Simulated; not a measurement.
# NbRu: energies, forces and stress near the listed structure

How do energy, forces, pressure and gap of NbRu change under random distortions, further strains and shifts, distortions that keep the symmetry, other functionals? Each case is one self-consistent run.

Program: an electronic-structure code. Level of theory: DFT PBEsol, scalar-relativistic, plane waves, PAW. These are calculated values, not measurements.

2 further runs of the same task are left out: 1 that didn't finish, 1 set aside as unsound or not needed.

### Step 1. The starting structure

The structure is cubic, space group Pm-3m (No. 221). The conventional cell has a = 3.184 Å, b = 3.184 Å, c = 3.184 Å, α = 90.00°, β = 90.00°, γ = 90.00°. Nb (site symmetry m-3m) is surrounded by 8 Ru at 2.76 Å. Ru (site symmetry m-3m) has 8 Nb at 2.76 Å as nearest neighbours.

Coordinates:

```cif
data_structure
_symmetry_space_group_name_H-M 'P 1'
_symmetry_Int_Tables_number 1
_cell_length_a 3.1840
_cell_length_b 3.1840
_cell_length_c 3.1840
_cell_angle_alpha 90.000
_cell_angle_beta 90.000
_cell_angle_gamma 90.000
_cell_volume 32.28
loop_
_atom_site_label
_atom_site_type_symbol
_atom_site_fract_x
_atom_site_fract_y
_atom_site_fract_z
_atom_site_occupancy
Nb1 Nb 0.00000 0.00000 0.00000 1
Ru1 Ru 0.50000 0.50000 0.50000 1
```

The structure comes from the Crystallography Open Database.

### Step 2. A distortion that keeps the symmetry

Against the listed cell: strain xx, yy, zz, yz, xz, xy = +1.8, +1.8, +1.8, +0.0, +0.0, +0.0 %.

File input.yaml:

```yaml
crystal:
  lattice:
    - [3.2401976, 0.0, 0.0]
    - [0.0, 3.2401976, 0.0]
    - [0.0, 0.0, 3.2401976]
  atoms:
    - { symbol: Nb, position: [0.0, 0.0, 0.0] }
    - { symbol: Ru, position: [0.5, 0.5, 0.5] }
basis:
  ecutwfc: 420
kpoints:
  mp_grid: { grid: [14, 14, 14] }
hamiltonian:
  xc: pbesol
scf:
  occupations: { method: gaussian, width: 0.1 }
output:
  forces: true
  stress: true
  eigenvalues: true
  populations: true
```

On the command line:

```sh
> dft run input.yaml --threads 1 --pin off --max-ram 1331MiB --backend cpu --events-out ev --progress --plain --runs-dir out
```

Output, cut to the lines that bear on the results:

```text
Warning: RAYON_NUM_THREADS=1 ignored (pool sized by the plan → 1); use --threads N
[...]
Pseudopotentials: kind: paw
Pseudopotential: Nb, paw, valence charge 13, recommended cutoff 420 eV (normal), Nb.paw
Pseudopotential: Ru, paw, valence charge 16, recommended cutoff 420 eV (normal), Ru.paw
Functional definition: PBEsol
[...]
Crystal: 2 atoms, lattice volume = 34.018 Å³
Basis set: ecut = 420 eV, 691 PW (Γ), exchange–correlation on 48×48×48 points (8 copies of the dense FFT grid, shifted against one another)
Bands: 19, of which v1, the nominal top of the filled ones, is band 15 counted from 1 (14 counted from 0)
Symmetry: 48 space group operations
Space group: Pm-3m (ITA 221), of the structure as read, at distance tolerance 3.2e-5 Å
k-points: 120 of 2744
[...]
SCF iter   1: F=—  HF=-10312.051718 eV  |F-HF|=—  |Δ(HF+E_count)|=         —  Δρ=6.38e-3  dr2=1.16e-2  ethr=1.77e-3  ⟨swp⟩=4.9  Hψ=9180  notcnv=0
[...]
SCF iter   6: F=-10312.050803 eV  HF=-10312.050803 eV  |F-HF|=7.42e-10  |Δ(HF+E_count)|=   2.97e-8  Δρ=2.35e-6  dr2=5.82e-10  ethr=3.45e-10  ⟨swp⟩=4.3  Hψ=7792  notcnv=0
[...]
SCF converged after 6 iterations
Free energy (F): -10312.050803 eV
[...]
E sigma→0 (E₀):  -10312.040988 eV
Entropy (-TS):   -0.019631 eV (-9.816 meV/atom)
Fermi energy:    19.111959 eV
[...]
--- Forces (eV/Å), atoms counted from 1 ---
  atom   1  Nb    -0.00000000     0.00000000    -0.00000000
  atom   2  Ru     0.00000000     0.00000000     0.00000000
[...]
--- Stress (GPa, compression-positive) ---
      -19.617526       0.000000       0.000000
        0.000000     -19.617526       0.000000
        0.000000       0.000000     -19.617526
  P = ⅓ Tr σ = -19.6175 GPa (-196.175 kbar)
--- Band table (eV; the first three rows and the last of 120) ---
  k-point 0: bands = ["-53.7957", "-36.4432", "-23.7788", "-23.7788", "-23.7788", "-12.3514", "-12.3514", "-12.3514", "11.7828", "13.8793", "13.8793", "17.0155", "17.0155", "17.0155", "19.8926", "19.8926", "22.2493", "22.2493", "22.2493"]
[...]
--- Löwdin populations: 2 sites ---
  site symbol       q [e]
     0     Nb     12.8386
     1     Ru     15.9851
  spilling = 0.006078 (of n_electrons = 29.000000)
```

Run time: 2.4 s. Hardware: 1 thread of an x86-64 CPU, shared host; peak memory 0.38 GiB.

Per atom:

```
atom  Löwdin electrons
 Nb1             12.84
 Ru2             15.99
```

The Löwdin counts miss 0.18 of the 29 electrons, which the atomic orbitals do not span, so they are no charges.

### Step 3. Changed: hubbard.sites [{species: Ru, l: d, u_eff: 1.0}], hubbard.double_counting fll

Edit input.yaml of step 2 so:

```diff
@@ -14,2 +14,3 @@
   xc: pbesol
+  hubbard: { sites: [{ species: Ru, l: d, u_eff: 1.0 }], double_counting: fll }
 scf:
@@ -18,4 +19,3 @@
   forces: true
+  eigenvalues: true
   stress: true
-  eigenvalues: true
-  populations: true
```

On the command line:

```sh
> dft run input.yaml --threads 1 --pin off --max-ram 1331MiB --backend cpu --events-out ev --progress --plain --runs-dir out
```

Output, cut to the lines that bear on the results:

```text
Warning: RAYON_NUM_THREADS=1 ignored (pool sized by the plan → 1); use --threads N
Nb: projections on atomic orbitals take those of the free atom [Ar 3d10] 4s2 4p6 4d4 5s1, of charge +0.00 (hamiltonian.pseudopotentials.projection_atoms); the dataset's partial waves leave at most 4.9e-6 of an orbital's norm unspanned inside its sphere
Ru: projections on atomic orbitals take those of the free atom [Ar 3d10] 4s2 4p6 4d7 5s1, of charge +0.00 (hamiltonian.pseudopotentials.projection_atoms); the dataset's partial waves leave at most 8.1e-6 of an orbital's norm unspanned inside its sphere
[...]
[... 4 set-up lines as earlier in the session ...]
[...]
Crystal: 2 atoms, lattice volume = 34.018 Å³
[...]
SCF iter  10: F=-10311.091970 eV  HF=-10311.091970 eV  |F-HF|=5.59e-8  |Δ(HF+E_count)|=   2.99e-8  Δρ=1.06e-5  dr2=6.14e-8  ethr=3.45e-10  ⟨swp⟩=3.5  Hψ=8277  notcnv=0
[...]
SCF converged after 10 iterations
Free energy (F): -10311.091970 eV
[...]
E sigma→0 (E₀):  -10311.082314 eV
Entropy (-TS):   -0.019312 eV (-9.656 meV/atom)
Fermi energy:    19.068554 eV
[...]
--- Forces (eV/Å), atoms counted from 1 ---
  atom   1  Nb    -0.00000000    -0.00000000    -0.00000000
  atom   2  Ru     0.00000000     0.00000000     0.00000000
[...]
--- Stress (GPa, compression-positive) ---
      -19.719720       0.000000       0.000000
        0.000000     -19.719720       0.000000
        0.000000       0.000000     -19.719720
  P = ⅓ Tr σ = -19.7197 GPa (-197.197 kbar)
--- Band table (eV; the first three rows and the last of 120) ---
  k-point 0: bands = ["-53.6478", "-36.5317", "-23.6394", "-23.6394", "-23.6394", "-12.4345", "-12.4345", "-12.4345", "11.7862", "13.8270", "13.8270", "16.8578", "16.8578", "16.8578", "19.8456", "19.8456", "22.1594", "22.1594", "22.1594"]
[...]
Occupation matrices written to <dir>
```

Wall time 4.2 s (1 thread of an x86-64 CPU, shared host); peak memory 0.45 GiB.

```
    run     ending                                          energy change  pressure (GPa)  gap (eV)  force (eV/Å)  cycles   time
 step 2  converged                                                      0           -19.6      0.00          0.00       6  2.4 s
variant  converged  +479.4 meV/atom (U changed: no physical gain or loss)           -19.7      0.00          0.00      10  4.2 s
```

Changing the Hubbard U moves the energy by +479.4 meV/atom. The U term adds an energy of its own, so the shift says nothing about which run is better. Cost: 10 SCF cycles against 6, 4.2 s against 2.4 s.

### Step 4. A distortion that keeps the symmetry

The change: strain xx, yy, zz, yz, xz, xy = -3.0, -3.0, -3.0, +0.0, +0.0, +0.0 %.

Edit input.yaml of step 2 so:

```diff
@@ -2,5 +2,5 @@
   lattice:
-    - [3.2401976, 0.0, 0.0]
-    - [0.0, 3.2401976, 0.0]
-    - [0.0, 0.0, 3.2401976]
+    - [3.08978544, 0.0, 0.0]
+    - [0.0, 3.08978544, 0.0]
+    - [0.0, 0.0, 3.08978544]
   atoms:
@@ -20,2 +20 @@
   eigenvalues: true
-  populations: true
```

On the command line:

```sh
> dft run input.yaml --threads 1 --pin off --max-ram 1331MiB --backend cpu --events-out ev --progress --plain --runs-dir out
```

Output, cut to the lines that bear on the results:

```text
Warning: RAYON_NUM_THREADS=1 ignored (pool sized by the plan → 1); use --threads N
[...]
[... 4 set-up lines as earlier in the session ...]
[...]
Crystal: 2 atoms, lattice volume = 29.497 Å³
Basis set: ecut = 420 eV, 587 PW (Γ), exchange–correlation on 48×48×48 points (8 copies of the dense FFT grid, shifted against one another)
Bands: 19, of which v1, the nominal top of the filled ones, is band 15 counted from 1 (14 counted from 0)
[... 1 set-up line as earlier in the session ...]
Space group: Pm-3m (ITA 221), of the structure as read, at distance tolerance 3.1e-5 Å
k-points: 120 of 2744
[...]
SCF iter   1: F=—  HF=-10312.206675 eV  |F-HF|=—  |Δ(HF+E_count)|=         —  Δρ=1.25e-2  dr2=5.54e-2  ethr=1.77e-3  ⟨swp⟩=5.0  Hψ=9475  notcnv=0
[...]
SCF iter   6: F=-10312.198877 eV  HF=-10312.198877 eV  |F-HF|=5.22e-9  |Δ(HF+E_count)|=   5.58e-9  Δρ=3.96e-6  dr2=6.17e-9  ethr=7.93e-11  ⟨swp⟩=2.7  Hψ=7732  notcnv=0
[...]
SCF converged after 6 iterations
Free energy (F): -10312.198877 eV
[...]
E sigma→0 (E₀):  -10312.191459 eV
Entropy (-TS):   -0.014834 eV (-7.417 meV/atom)
Fermi energy:    22.638241 eV
[...]
--- Forces (eV/Å), atoms counted from 1 ---
  atom   1  Nb    -0.00000000     0.00000000     0.00000000
  atom   2  Ru     0.00000000     0.00000000     0.00000000
[...]
--- Stress (GPa, compression-positive) ---
       13.363297      -0.000000       0.000000
        0.000000      13.363297       0.000000
        0.000000       0.000000      13.363297
  P = ⅓ Tr σ = 13.3633 GPa (133.633 kbar)
--- Band table (eV; the first three rows and the last of 120) ---
  k-point 0: bands = ["-50.5345", "-32.7215", "-20.5412", "-20.5412", "-20.5412", "-8.6097", "-8.6097", "-8.6097", "14.6997", "16.2382", "16.2382", "20.0919", "20.0919", "20.0919", "23.5436", "23.5436", "26.4770", "26.4770", "26.4770"]
[...]
```

It took 1.7 s on 1 thread of an x86-64 CPU, shared host; peak memory 0.4 GiB.

### Step 5. A distortion that keeps the symmetry


Edit input.yaml of step 4 so:

```diff
@@ -2,5 +2,5 @@
   lattice:
-    - [3.08978544, 0.0, 0.0]
-    - [0.0, 3.08978544, 0.0]
-    - [0.0, 0.0, 3.08978544]
+    - [3.25885584, 0.0, 0.0]
+    - [0.0, 3.25885584, 0.0]
+    - [0.0, 0.0, 3.25885584]
   atoms:
```

On the command line:

```sh
> dft run input.yaml --threads 1 --pin off --max-ram 1331MiB --backend cpu --events-out ev --progress --plain --runs-dir out
```

Output, cut to the lines that bear on the results:

```text
Warning: RAYON_NUM_THREADS=1 ignored (pool sized by the plan → 1); use --threads N
[...]
[... 4 set-up lines as earlier in the session ...]
[...]
Crystal: 2 atoms, lattice volume = 34.610 Å³
Basis set: ecut = 420 eV, 691 PW (Γ), exchange–correlation on 48×48×48 points (8 copies of the dense FFT grid, shifted against one another)
Bands: 19, of which v1, the nominal top of the filled ones, is band 15 counted from 1 (14 counted from 0)
[... 1 set-up line as earlier in the session ...]
Space group: Pm-3m (ITA 221), of the structure as read, at distance tolerance 3.3e-5 Å
k-points: 120 of 2744
[...]
SCF iter   1: F=—  HF=-10311.974045 eV  |F-HF|=—  |Δ(HF+E_count)|=         —  Δρ=6.11e-3  dr2=9.44e-3  ethr=1.77e-3  ⟨swp⟩=4.9  Hψ=9213  notcnv=0
[...]
SCF iter   6: F=-10311.973368 eV  HF=-10311.973368 eV  |F-HF|=1.86e-10  |Δ(HF+E_count)|=   2.30e-8  Δρ=3.31e-6  dr2=2.16e-9  ethr=3.36e-10  ⟨swp⟩=2.9  Hψ=8849  notcnv=0
[...]
SCF converged after 6 iterations
Free energy (F): -10311.973368 eV
[...]
E sigma→0 (E₀):  -10311.963288 eV
Entropy (-TS):   -0.020159 eV (-10.079 meV/atom)
Fermi energy:    18.715471 eV
[...]
--- Forces (eV/Å), atoms counted from 1 ---
  atom   1  Nb    -0.00000000    -0.00000000    -0.00000000
  atom   2  Ru     0.00000000    -0.00000000    -0.00000000
[...]
--- Stress (GPa, compression-positive) ---
      -22.313724      -0.000000       0.000000
       -0.000000     -22.313724       0.000000
        0.000000       0.000000     -22.313724
  P = ⅓ Tr σ = -22.3137 GPa (-223.137 kbar)
--- Band table (eV; the first three rows and the last of 120) ---
  k-point 0: bands = ["-54.1623", "-36.8654", "-24.1432", "-24.1432", "-24.1432", "-12.7743", "-12.7743", "-12.7743", "11.4652", "13.6109", "13.6109", "16.6686", "16.6686", "16.6686", "19.4811", "19.4811", "21.7752", "21.7752", "21.7752"]
[...]
```

Wall time 2.5 s (1 thread of an x86-64 CPU, shared host); peak memory 0.41 GiB.

[end of part 1 of 2]
